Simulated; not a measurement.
# BaTiO3: a test of stability by relaxation, part 2 of 2

Aim: for BaTiO3, disturb the structure and relax it again and break the symmetry and see whether a relaxation comes back.

DFT PBE, scalar-relativistic, plane waves, PAW.

**10. Variant: ecutrho_ratio 9**

File input.yaml:

```yaml
crystal:
  lattice:
    - [3.8285063683, -0.1571724842, -0.0661973769]
    - [-0.1629600652, 3.0054260094, 3.0304408813]
    - [0.0657768299, -2.880630841, 2.9067302842]
  atoms:
    - { symbol: Ba, position: [-0.0001121508, 0.0133798491, 0.0141298637] }
    - { symbol: Ti, position: [0.5011916829, 0.5277341538, 0.5268534653] }
    - { symbol: O, position: [-0.0011064555, 0.4875425656, 0.4838124846] }
    - { symbol: O, position: [0.5014349229, 0.4933407454, 0.9777605629] }
    - { symbol: O, position: [0.4985920005, 0.9742226861, 0.4936636235] }
basis:
  ecutwfc: 420
  ecutrho_ratio: 9
kpoints:
  mp_grid: { grid: [6, 6, 6] }
hamiltonian:
  xc: pbe
scf:
  occupations: { method: gaussian, width: 0.05 }
output:
  forces: true
  eigenvalues: true
  stress: true
```

Run with:

```console
> dft run input.yaml --threads 2 --pin off --max-ram 5120MiB --backend cpu --events-out ev --progress --plain --runs-dir out
```

The log of the run (excerpt; [...] marks lines left out):

```text
Warning: RAYON_NUM_THREADS=2 ignored (pool sized by the plan → 2); use --threads N
[...]
Pseudopotentials: kind: paw
Pseudopotential: Ba, paw, valence charge 10, recommended cutoff 420 eV (normal), Ba.paw
Pseudopotential: Ti, paw, valence charge 12, recommended cutoff 420 eV (normal), Ti.paw
Pseudopotential: O, paw, valence charge 6, recommended cutoff 420 eV (normal), O.paw
Functional definition: PBE
[...]
Crystal: 5 atoms, lattice volume = 66.743 Å³
Basis set: ecut = 420 eV, 1301 PW (Γ), exchange–correlation on 80×90×90 points (8 copies of the dense FFT grid, shifted against one another)
Bands: 25, of which v1, the nominal top of the filled ones, is band 20 counted from 1 (19 counted from 0)
Symmetry: 1 space group operations
Space group: P1 (ITA 1), of the structure as read, at distance tolerance 4.1e-5 Å
k-points: 112 of 216 (time reversal used)
[...]
SCF iter   1: F=—  HF=-10159.368637 eV  |F-HF|=—  |Δ(HF+E_count)|=         —  Δρ=1.71e-3  dr2=1.17e-3  ethr=1.77e-3  ⟨swp⟩=6.1  Hψ=13948  notcnv=0
[...]
SCF iter   6: F=-10159.369117 eV  HF=-10159.369117 eV  |F-HF|=1.95e-9  |Δ(HF+E_count)|=   5.53e-9  Δρ=3.06e-6  dr2=4.56e-9  ethr=2.50e-10  ⟨swp⟩=5.4  Hψ=10575  notcnv=0
[...]
SCF converged after 6 iterations
Free energy (F): -10159.369117 eV
[...]
E sigma→0 (E₀):  -10159.369117 eV
Fermi energy:    10.942663 eV
[...]
--- Forces (eV/Å), atoms counted from 1 ---
  atom   1  Ba    -0.00258609     0.04517740    -0.06456173
  atom   2  Ti    -0.13920597     0.46392088     0.62198675
  atom   3  O     -0.02859512    -0.05920598    -0.20518053
  atom   4  O     -0.00110039     0.09079166    -0.03781766
  atom   5  O      0.17148587    -0.54068538    -0.31444300
[...]
--- Stress (GPa, compression-positive) ---
        8.126044       8.567194       3.266749
        8.567194      -1.590221      -2.565417
        3.266749      -2.565417      -1.281856
  P = ⅓ Tr σ = 1.7513 GPa (17.513 kbar)
--- Band table (eV; the first three rows and the last of 112) ---
[... band rows left out ...]
[...]
```

It took 8.1 s on 2 threads of Arm Neoverse V2, shared host; peak memory 0.47 GiB.

| run | ending | energy change | pressure (GPa) | gap (eV) | force (eV/Å) | cycles | time |
| --- | --- | --- | --- | --- | --- | --- | --- |
| step 9 | converged | 0 | 1.8 | 2.19 | 0.79 | 6 | 8.3 s |
| variant | converged | 0.0 meV/atom | 1.8 | 2.19 | 0.79 | 6 | 8.1 s |

Changing the numerical grids hardly moves the energy: 0.0 meV/atom.

**11. Relaxing from there**

File input.yaml:

```yaml
crystal:
  lattice:
    - [3.8285063683, -0.1571724842, -0.0661973769]
    - [-0.1629600652, 3.0054260094, 3.0304408813]
    - [0.0657768299, -2.880630841, 2.9067302842]
  atoms:
    - { symbol: Ba, position: [-0.0001121508, 0.0133798491, 0.0141298637] }
    - { symbol: Ti, position: [0.5011916829, 0.5277341538, 0.5268534653] }
    - { symbol: O, position: [-0.0011064555, 0.4875425656, 0.4838124846] }
    - { symbol: O, position: [0.5014349229, 0.4933407454, 0.9777605629] }
    - { symbol: O, position: [0.4985920005, 0.9742226861, 0.4936636235] }
basis:
  ecutwfc: 420
kpoints:
  mp_grid: { grid: [6, 6, 6] }
hamiltonian:
  xc: pbe
scf:
  occupations: { method: gaussian, width: 0.05 }
output:
  forces: true
  stress: true
  eigenvalues: true
relax:
  adjacent_minimum: "off"
  f_tol: 0.01
  max_steps: 80
```

Run with:

```console
> dft run input.yaml --threads 2 --pin off --max-ram 5120MiB --backend cpu --events-out ev --progress --plain --runs-dir out
```

The log of the run (excerpt; [...] marks lines left out):

```text
Warning: output.stress: scf.convergence.dr2_threshold = 1e-7 eV (the SCF's general default) is looser than the 5e-10 eV advised for a printed stress (1e-10 eV for each atom of the cell: 5). What an SCF threshold leaves in a stress goes as its square root, and in the free energy as the [...]
Warning: RAYON_NUM_THREADS=2 ignored (pool sized by the plan → 2); use --threads N
[...]
[... 5 set-up lines as earlier in the session ...]
[...]
Crystal: 5 atoms, lattice volume = 66.743 Å³
Basis set: ecut = 420 eV, 1301 PW (Γ), exchange–correlation on 54×60×60 points (8 copies of the dense FFT grid, shifted against one another)
Bands: 25, of which v1, the nominal top of the filled ones, is band 20 counted from 1 (19 counted from 0)
[... 1 set-up line as earlier in the session ...]
[...]
  atom   1  Ba    -0.00302980    -0.00084748    -0.00833445
  atom   2  Ti    -0.00339688     0.00037684     0.00525945
  atom   3  O      0.00555330     0.00100891     0.00173429
  atom   4  O      0.00288440    -0.00279214     0.00161831
  atom   5  O     -0.00201310     0.00225301    -0.00027413
[...]
--- Stress (GPa, compression-positive) ---
        7.510080       8.063623       2.544857
        8.063623       1.621767       0.089887
        2.544857       0.089887       1.753615
  P = ⅓ Tr σ = 3.6285 GPa (36.285 kbar)
--- Band table (eV; the first three rows and the last of 112) ---
[... band rows left out ...]
[...]
--- Relaxed structure (6 steps of the walk, 6 accepted, 0 SCFs on fresh bases) ---
  F+E_penalty+E_count = -10159.42460931 eV   max|allowed force component| = 8.335e-3 eV/Å
  atoms:
    - { symbol: Ba, position: [-0.0034333144553969513, 0.022308473852088007, 0.008832842602676548] }
    - { symbol: Ti, position: [0.49406620685083114, 0.539774559935369, 0.5255038336015744] }
    - { symbol: O, position: [2.3203464017882564e-5, 0.47365152740387023, 0.48224914206379804] }
    - { symbol: O, position: [0.5033302335017839, 0.49638619566412184, 0.9792842196940521] }
    - { symbol: O, position: [0.5060136706387641, 0.9640992431445499, 0.5003499620378983] }
```

It took 56 s on 2 threads of Arm Neoverse V2, shared host; peak memory 0.46 GiB.

Step by step:

| step | E - E(step 1) (eV/cell) | largest force component (eV/Å) |
| --- | --- | --- |
| 1 | 0.0000 | 0.6220 |
| 2 | -0.0171 | 0.4982 |
| 3 | -0.0348 | 0.4779 |
| 4 | -0.0534 | 0.1253 |
| 5 | -0.0555 | 0.0083 |
| 6 | -0.0555 | 0.0083 |

Step 1 is the start.

**12. Results**

The summary covers parts 1 to 2.

| quantity | value |
| --- | --- |
| cost of the disturbance (test of stability by relaxation, step 3) | 517.4 meV/atom |
| end of the relaxation, from the reference (test of stability by relaxation, step 3) | +144.7 meV/atom |
| final space group (test of stability by relaxation, step 3) | P1 (tolerance 0.05 Å; reference Amm2) |
| cost of the disturbance (test of stability by relaxation, step 8) | 52.2 meV/atom |
| end of the relaxation, from the reference (test of stability by relaxation, step 8) | +41.1 meV/atom |
| final space group (test of stability by relaxation, step 8) | P1 (tolerance 0.05 Å; reference Amm2) |
| step 5, run with xc pbesol, dr2_threshold 0.0001, scf.algorithm direct_min, ecutwfc left out (against step 4) | converged, 5 SCF cycles; not a sound result |
| step 10, run with ecutrho_ratio 9 (against step 9) | 0.0 meV/atom |

In words: Test of stability by relaxation, step 3: it ends 144.7 meV/atom above the reference, since the strained cell was held fixed. Test of stability by relaxation, step 8: it ends 41.1 meV/atom above the reference, since the strained cell was held fixed.
